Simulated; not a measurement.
## NbVC2: band structure with r2SCAN

The system is NbVC2.

```
Nb V C
1.0
     1.54323    0.89099    5.00750
    -1.54323    0.89099    5.00750
     0.00000   -1.78197    5.00750
Nb V C
1 1 2
Direct
  0.00000 0.00000 0.00000
  0.50000 0.50000 0.50000
  0.24443 0.24443 0.24443
  0.75557 0.75557 0.75557
```

The cell comes from a database or a generator and needn't be the stable form of this composition.

* Program: an electronic-structure code
* Task: band structure
* Functional: r2SCAN
* Potentials or basis: built-in PAW
* Cutoff: 500 eV (not typed: the program's choice for these potentials)
* k mesh: 10 × 10 × 10
* Occupations: fermi-dirac, width 0.05 eV
* Spin: collinear spin, ferromagnetic start
* Starting moments: [0.0, 2.0, 0.0, 0.0] μB
* Path: [["G", "L", "B1"], ["B", "Z", "G", "X"], ["Q", "F", "P1", "Z"], ["L", "P"]]
* Points for each segment of the path: 14

```yaml
Pressure: -6.5 GPa
Largest_force: 0.233 eV/Å
Band_gap_on_the_k_mesh: none (metal or under the smearing width)
Net_moment: 0.00 μB per cell
Absolute_moment: 0.00 μB per cell
```

Forces on the atoms (eV/Å):
```
Nb   0.000  0.000  0.000
V    0.000  0.000  0.000
C    0.000  0.000  0.233
C    0.000  0.000 -0.233
```

Stress tensor (GPa, compression positive):
```
-6.15  0.00  0.00
 0.00 -6.15  0.00
 0.00  0.00 -7.23
```

Levels at the corners of the path, in eV from the Fermi level:
Spin up:
| point | band 14 | band 15 | band 16 | band 17 | band 18 | band 19 | band 20 | band 21 |
| --- | --- | --- | --- | --- | --- | --- | --- | --- |
| Γ | -1.15 | -1.15 | -1.09 | 0.02 | 0.02 | 0.24 | 0.24 | 0.36 |
| L | -3.94 | -3.88 | -3.46 | -0.18 | 0.00 | 0.96 | 1.62 | 3.13 |
| B1 | -4.76 | -3.94 | -3.76 | 0.24 | 0.69 | 1.05 | 2.03 | 2.61 |
| B | -4.76 | -3.94 | -3.76 | 0.24 | 0.69 | 1.05 | 2.03 | 2.61 |
| Z | -3.67 | -3.60 | -3.60 | -0.18 | -0.18 | 0.55 | 0.55 | 1.01 |
| Γ | -1.15 | -1.15 | -1.09 | 0.02 | 0.02 | 0.24 | 0.24 | 0.36 |
| X | -4.70 | -4.13 | -3.72 | 0.28 | 0.92 | 0.97 | 2.04 | 2.67 |
| Q | -4.70 | -4.13 | -3.72 | 0.28 | 0.92 | 0.97 | 2.04 | 2.67 |
| F | -4.58 | -3.66 | -1.44 | -1.30 | 0.83 | 1.20 | 1.42 | 2.02 |
| P1 | -4.43 | -3.69 | -1.81 | -1.30 | 0.85 | 1.17 | 1.77 | 1.91 |
| Z | -3.67 | -3.60 | -3.60 | -0.18 | -0.18 | 0.55 | 0.55 | 1.01 |
| L | -3.94 | -3.88 | -3.46 | -0.18 | 0.00 | 0.96 | 1.62 | 3.13 |
| P | -4.43 | -3.69 | -1.81 | -1.30 | 0.85 | 1.17 | 1.77 | 1.91 |
Spin down:
| point | band 14 | band 15 | band 16 | band 17 | band 18 | band 19 | band 20 | band 21 |
| --- | --- | --- | --- | --- | --- | --- | --- | --- |
| Γ | -1.15 | -1.15 | -1.09 | 0.02 | 0.02 | 0.24 | 0.24 | 0.36 |
| L | -3.94 | -3.88 | -3.46 | -0.18 | 0.00 | 0.96 | 1.62 | 3.13 |
| B1 | -4.76 | -3.94 | -3.76 | 0.24 | 0.69 | 1.05 | 2.03 | 2.61 |
| B | -4.76 | -3.94 | -3.76 | 0.24 | 0.69 | 1.05 | 2.03 | 2.61 |
| Z | -3.67 | -3.60 | -3.60 | -0.18 | -0.18 | 0.55 | 0.55 | 1.01 |
| Γ | -1.15 | -1.15 | -1.09 | 0.02 | 0.02 | 0.24 | 0.24 | 0.36 |
| X | -4.70 | -4.13 | -3.72 | 0.28 | 0.92 | 0.97 | 2.04 | 2.67 |
| Q | -4.70 | -4.13 | -3.72 | 0.28 | 0.92 | 0.97 | 2.04 | 2.67 |
| F | -4.58 | -3.66 | -1.44 | -1.30 | 0.83 | 1.20 | 1.42 | 2.02 |
| P1 | -4.43 | -3.69 | -1.81 | -1.30 | 0.85 | 1.17 | 1.77 | 1.91 |
| Z | -3.67 | -3.60 | -3.60 | -0.18 | -0.18 | 0.55 | 0.55 | 1.01 |
| L | -3.94 | -3.88 | -3.46 | -0.18 | 0.00 | 0.96 | 1.62 | 3.13 |
| P | -4.43 | -3.69 | -1.81 | -1.30 | 0.85 | 1.17 | 1.77 | 1.91 |

Wall time 100 s on 2 threads of AMD EPYC 7R43 64-Core Processor (Zen 3), on a shared host, peak memory 0.69 GiB.

Caveat: the magnetic or orbital state may not be the lowest; the PAW data sets come from PBE, with cores solved anew for the run's functional, which leaves a small shift of forces and pressure; the starting moments weren't kept.
